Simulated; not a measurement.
# LiGa: response to strain

Aim: deform LiGa (equal xy, yz and zx engineering shear strains of -1 %) and compute stress, forces and field gradients with LAPW, PAW and all-electron datasets made for the crystal.

Computed with an electronic-structure code (DFT PBEsol, scalar-relativistic, unless a step's input says otherwise).

## Step 1: The system as given

It takes space group Fd-3m (No. 227, cubic). Conventional cell: a = 6.169 Å, b = 6.169 Å, c = 6.169 Å, α = 90.00°, β = 90.00°, γ = 90.00°. Li (site symmetry -43m) is surrounded by 4 Li at 2.67 Å and 4 Ga at 2.67 Å. Ga (site symmetry -43m) is surrounded by 4 Li at 2.67 Å and 4 Ga at 2.67 Å.

Structure file:

```xyz
4
Lattice="0.0000 3.0845 3.0845 3.0845 0.0000 3.0845 3.0845 3.0845 0.0000" Properties=species:S:1:pos:R:3 pbc="T T T"
Li    0.0000    0.0000    0.0000
Li    1.5422    1.5423    1.5423
Ga    3.0845    3.0845    3.0845
Ga    4.6267    4.6268    4.6268
```

Atoms are numbered in the order of the input: Li1, Li2, Ga3, Ga4.

## Step 2: The deformed structure

Space group Fd-3m before, R-3m after.

## Step 3: LAPW, all electrons

input.yaml

```yaml
crystal:
  lattice:
    - [-0.030845, 3.0690775, 3.0690775]
    - [3.0690775, -0.030845, 3.0690775]
    - [3.0690775, 3.0690775, -0.030845]
  atoms:
    - { symbol: Li, position: [0.0, 0.0, 0.0] }
    - { symbol: Li, position: [0.25, 0.25, 0.25] }
    - { symbol: Ga, position: [0.5, 0.5, 0.5] }
    - { symbol: Ga, position: [0.75, 0.75, 0.75] }
kpoints:
  mp_grid: { grid: [12, 12, 12] }
  band_path:
    path:
      - [0.0, 0.0, 0.0]
      - [0.5, 0.5, 0.5]
      - [0.2525443832, 0.5, 0.7474556168]
      - [-0.2525443832, 0.2525443832, 0.5]
      - [0.0, 0.0, 0.5]
      - [0.0, 0.0, 0.0]
      - [-0.3762721916, 0.0, 0.3762721916]
      - [0.0, 0.3762721916, 0.6237278084]
      - [0.0, 0.5, 0.5]
    npoints: 5
scf:
  occupations: { method: fermi_dirac, width: 0.05 }
hamiltonian:
  xc: pbesol
  pseudopotentials: { kind: all_electron, lapw: { basis_error: 0.0005 } }
output:
  forces: true
  stress: true
  eigenvalues: true
```

Command:

```console
$ dft run input.yaml --threads 1 --pin off --max-ram 4096MiB --backend cpu --events-out ev --progress --plain --runs-dir out
```

Standard output (excerpt; [...] marks lines left out):

```text
LAPW: plane waves up to 8.696 Å⁻¹, error target 5.0e-4 eV per atom; small_component_spin mean_spin; Li in spheres of 1.322 Å, 3 of its electrons in bands, Dirac shells []; Ga in spheres of 1.322 Å, 21 of its electrons in bands, Dirac shells []
[...]
Pseudopotentials: kind: all_electron
Pseudopotential: Li, LAPW, valence charge 3, Koelling and Harmon's equation, gaussian nucleus
Pseudopotential: Ga, LAPW, valence charge 21, Koelling and Harmon's equation, gaussian nucleus
Functional definition: PBEsol
[...]
Crystal: 4 atoms, lattice volume = 58.688 Å³
Basis set: ecut = 288.0800513198782 eV, 645 PW (Γ), exchange–correlation at level 2
Bands: 29, of which v1, the nominal top of the filled ones, is band 24 counted from 1 (23 counted from 0)
Symmetry: 12 space group operations
Space group: R-3m (ITA 166), of the structure as read, at distance tolerance 3.9e-5 Å
k-points: 189 of 1728
[...]
SCF iter   1: F=—  HF=-106127.671735 eV  |F-HF|=—  |Δ(HF+E_count)|=         —  Δρ=1.32e-2  dr2=5.95e-2  ethr=1.24e-4  ⟨swp⟩=3.0  Hψ=37338  notcnv=0
[...]
the basis was enlarged: its passes take 151.1 KiB over the memory plan, 1 of 1 planned eigensolver slots
[...]
SCF iter   8: F=-106127.460758 eV  HF=-106127.460758 eV  |F-HF|=1.93e-8  |Δ(HF+E_count)|=   5.97e-7  Δρ=7.91e-6  dr2=5.06e-8  ethr=2.56e-9  ⟨swp⟩=2.0  Hψ=15399  notcnv=0
[...]
NSCF: frozen V_eff on 41 k-points
SCF converged after 8 iterations
Free energy (F): -106127.460758 eV
[...]
E sigma→0 (E₀):  -106127.458073 eV
Entropy (-TS):   -0.005369 eV (-1.342 meV/atom)
Fermi energy:    9.644486 eV
[...]
--- Forces (eV/Å), atoms counted from 1 ---
  atom   1  Li     0.00023196     0.00023196     0.00023196
  atom   2  Li    -0.00023196    -0.00023196    -0.00023196
  atom   3  Ga     0.00532347     0.00532347     0.00532347
  atom   4  Ga    -0.00532347    -0.00532347    -0.00532347
[...]
--- Stress (GPa, compression-positive) ---
       -0.275748       0.471829       0.471829
        0.471829      -0.275748       0.471829
        0.471829       0.471829      -0.275748
  P = ⅓ Tr σ = -0.2757 GPa (-2.757 kbar)
--- Band table (eV; the first three rows and the last of 189) ---
[...]
```

It took 2 min on 1 thread of Arm Neoverse V1, shared host; peak memory 1.1 GiB.

Result: pressure -0.28 GPa; no gap; largest force 0.009 eV/Å.

## Step 4: Frozen-core PAW

input.yaml

```yaml
crystal:
  lattice:
    - [-0.030845, 3.0690775, 3.0690775]
    - [3.0690775, -0.030845, 3.0690775]
    - [3.0690775, 3.0690775, -0.030845]
  atoms:
    - { symbol: Li, position: [0.0, 0.0, 0.0] }
    - { symbol: Li, position: [0.25, 0.25, 0.25] }
    - { symbol: Ga, position: [0.5, 0.5, 0.5] }
    - { symbol: Ga, position: [0.75, 0.75, 0.75] }
kpoints:
  mp_grid: { grid: [12, 12, 12] }
scf:
  occupations: { method: fermi_dirac, width: 0.05 }
hamiltonian:
  xc: pbesol
  pseudopotentials: { kind: paw }
output:
  forces: true
  stress: true
  eigenvalues: true
  efg: { contact_densities: true }
```

Command:

```console
$ dft run input.yaml --threads 1 --pin off --max-ram 4096MiB --backend cpu --events-out ev --progress --plain --runs-dir out
```

Standard output (excerpt; [...] marks lines left out):

```text
[...]
Pseudopotentials: kind: paw
Pseudopotential: Li, paw, valence charge 3, recommended cutoff 420 eV (normal)
Pseudopotential: Ga, paw, valence charge 13, recommended cutoff 420 eV (normal)
[... 1 set-up line as earlier in the session ...]
[...]
Crystal: 4 atoms, lattice volume = 58.688 Å³
Basis set: ecut = 420 eV, 1175 PW (Γ), exchange–correlation on 60×60×60 points (8 copies of the dense FFT grid, shifted against one another)
Bands: 20, of which v1, the nominal top of the filled ones, is band 16 counted from 1 (15 counted from 0)
[... 2 set-up lines as earlier in the session ...]
k-points: 189 of 1728
[...]
SCF iter   1: F=—  HF=-7893.769791 eV  |F-HF|=—  |Δ(HF+E_count)|=         —  Δρ=3.28e-3  dr2=2.35e-3  ethr=1.77e-3  ⟨swp⟩=5.5  Hψ=16301  notcnv=0
[...]
  P = ⅓ Tr σ = -0.2816 GPa (-2.816 kbar)
--- PAW observables at the nuclei: V_zz in 10²¹ V/m², potentials from the cell's mean, atoms counted from 1 ---
  atom   1  Li V_zz =    -0.000049   η = 0.0000   by run symmetry: allowed
            electrostatic potential = -168.792751 V   contact ρ = 93.025489 e/Å³
  atom   2  Li V_zz =    -0.000049   η = 0.0000   by run symmetry: allowed
            electrostatic potential = -168.792751 V   contact ρ = 93.025489 e/Å³
  atom   3  Ga V_zz =    -0.728408   η = 0.0000   by run symmetry: allowed
            electrostatic potential = -4130.288488 V   contact ρ = 187054.562769 e/Å³
  atom   4  Ga V_zz =    -0.728408   η = 0.0000   by run symmetry: allowed
            electrostatic potential = -4130.288488 V   contact ρ = 187054.562769 e/Å³
--- Band table (eV; the first three rows and the last of 189) ---
  k-point 0: bands = ["-38.3009", "-38.2447", "-7.1823", "-7.1662", "-7.1662", "-7.1480", "-7.1480", "-6.9309", "-6.9309", "-6.9164", "-6.8761", "-6.8761", "-2.1539", "8.8334", "8.8334", "8.9263", "8.9654", "9.3391", "9.3391", "9.5518"]
[...]
```

Wall time 14 s (1 thread of Arm Neoverse V1, shared host); peak memory 0.47 GiB.

In short: pressure -0.28 GPa; no gap; largest force 0.009 eV/Å; Vzz Li1 0 (by symmetry or below 0.004), Ga3 -0.73 (η = 0.00) (10²¹ V/m²).

## Step 5: Datasets made for this crystal

Changes to input.yaml since step 4:

```diff
@@ -16,3 +16,3 @@
   xc: pbesol
-  pseudopotentials: { kind: paw }
+  pseudopotentials: { kind: all_electron, datasets: crystal }
 output:
```

Command:

```console
$ dft run input.yaml --threads 1 --pin off --max-ram 4096MiB --backend cpu --events-out ev --progress --plain --runs-dir out
```

Standard output (excerpt; [...] marks lines left out):

```text
[...]
band count auto-derived: 19 (N_el = 28.0; filled up to band 14; 18 by the electrons, moments and atoms)
[...]
[... 1 set-up line as earlier in the session ...]
Pseudopotential: Li, paw, valence charge 3, recommended cutoff 260 eV (normal), Koelling and Harmon's equation, gaussian nucleus
Pseudopotential: Ga, paw, valence charge 13, recommended cutoff 260 eV (normal), Koelling and Harmon's equation, gaussian nucleus
[... 1 set-up line as earlier in the session ...]
[...]
Crystal: 4 atoms, lattice volume = 58.688 Å³
Basis set: ecut = 260 eV, 537 PW (Γ), exchange–correlation on 48×48×48 points (8 copies of the dense FFT grid, shifted against one another)
Bands: 19, of which v1, the nominal top of the filled ones, is band 14 counted from 1 (13 counted from 0)
[... 2 set-up lines as earlier in the session ...]
k-points: 189 of 1728
[...]
  It holds what live shells' own plane waves past their cutoff add
--- PAW observables at the nuclei: V_zz in 10²¹ V/m², potentials from the cell's mean, atoms counted from 1 ---
  atom   1  Li V_zz =    -0.002602   η = 0.0000   by run symmetry: allowed
            electrostatic potential = -168.575064 V   contact ρ = 93.031408 e/Å³
  atom   2  Li V_zz =    -0.002602   η = 0.0000   by run symmetry: allowed
            electrostatic potential = -168.575064 V   contact ρ = 93.031408 e/Å³
  atom   3  Ga V_zz =    -0.729027   η = 0.0000   by run symmetry: allowed
            electrostatic potential = -4128.688972 V   contact ρ = 187122.571828 e/Å³
  atom   4  Ga V_zz =    -0.729027   η = 0.0000   by run symmetry: allowed
            electrostatic potential = -4128.688972 V   contact ρ = 187122.571828 e/Å³
--- Band table (eV; the first three rows and the last of 189) ---
  k-point 0: bands = ["-5.9234", "-5.9072", "-5.9072", "-5.8892", "-5.8892", "-5.6716", "-5.6716", "-5.6572", "-5.6168", "-5.6168", "-0.9072", "10.0795", "10.0795", "10.1723", "10.2140", "10.5857", "10.5857"]
[...]
```

Run time: 43 s. Hardware: 1 thread of Arm Neoverse V1, shared host; peak memory 0.81 GiB.

In short: pressure -0.27 GPa; no gap; largest force 0.009 eV/Å; Vzz Li1 0 (by symmetry or below 0.004), Ga3 -0.73 (η = 0.00) (10²¹ V/m²).

## Step 6: Side by side

Stress (GPa, compression positive):

| method | xx | yy | zz | yz | xz | xy |
| --- | --- | --- | --- | --- | --- | --- |
| LAPW | -0.28 | -0.28 | -0.28 | 0.47 | 0.47 | 0.47 |
| PAW | -0.28 | -0.28 | -0.28 | 0.47 | 0.47 | 0.47 |
| crystal datasets | -0.27 | -0.27 | -0.27 | 0.47 | 0.47 | 0.47 |

Forces (eV/Å):

| atom | LAPW x | LAPW y | LAPW z | PAW x | PAW y | PAW z | crystal datasets x | crystal datasets y | crystal datasets z |
| --- | --- | --- | --- | --- | --- | --- | --- | --- | --- |
| Li1 | 0.000 | 0.000 | 0.000 | 0.000 | 0.000 | 0.000 | 0.000 | 0.000 | 0.000 |
| Li2 | 0.000 | 0.000 | 0.000 | 0.000 | 0.000 | 0.000 | 0.000 | 0.000 | 0.000 |
| Ga3 | 0.005 | 0.005 | 0.005 | 0.005 | 0.005 | 0.005 | 0.005 | 0.005 | 0.005 |
| Ga4 | -0.005 | -0.005 | -0.005 | -0.005 | -0.005 | -0.005 | -0.005 | -0.005 | -0.005 |

```
          method  pressure (GPa)  largest force (eV/Å)  Vzz Ga3 (10²¹ V/m²)  SCF cycles, by the record's count
            LAPW           -0.28                 0.009                    –                                  8
             PAW           -0.28                 0.009                -0.73                                  7
crystal datasets           -0.27                 0.009                -0.73                                  8
```

## Step 7: Results

| quantity | value |
| --- | --- |
| pressure | LAPW -0.28, PAW -0.28, crystal datasets -0.27 GPa |
| largest shear or deviatoric stress (LAPW) | 0.47 GPa |

**Reading.** The largest part of the stress beyond the pressure is 0.47 GPa in size; the atoms are carried along and not relaxed. No run of the undeformed cell stands beside it, so pressure and stress hold what the given cell had before the change, as far as its symmetry allows. PAW: stress within 0.01 GPa of LAPW. Crystal datasets: stress within 0.01 GPa of LAPW.
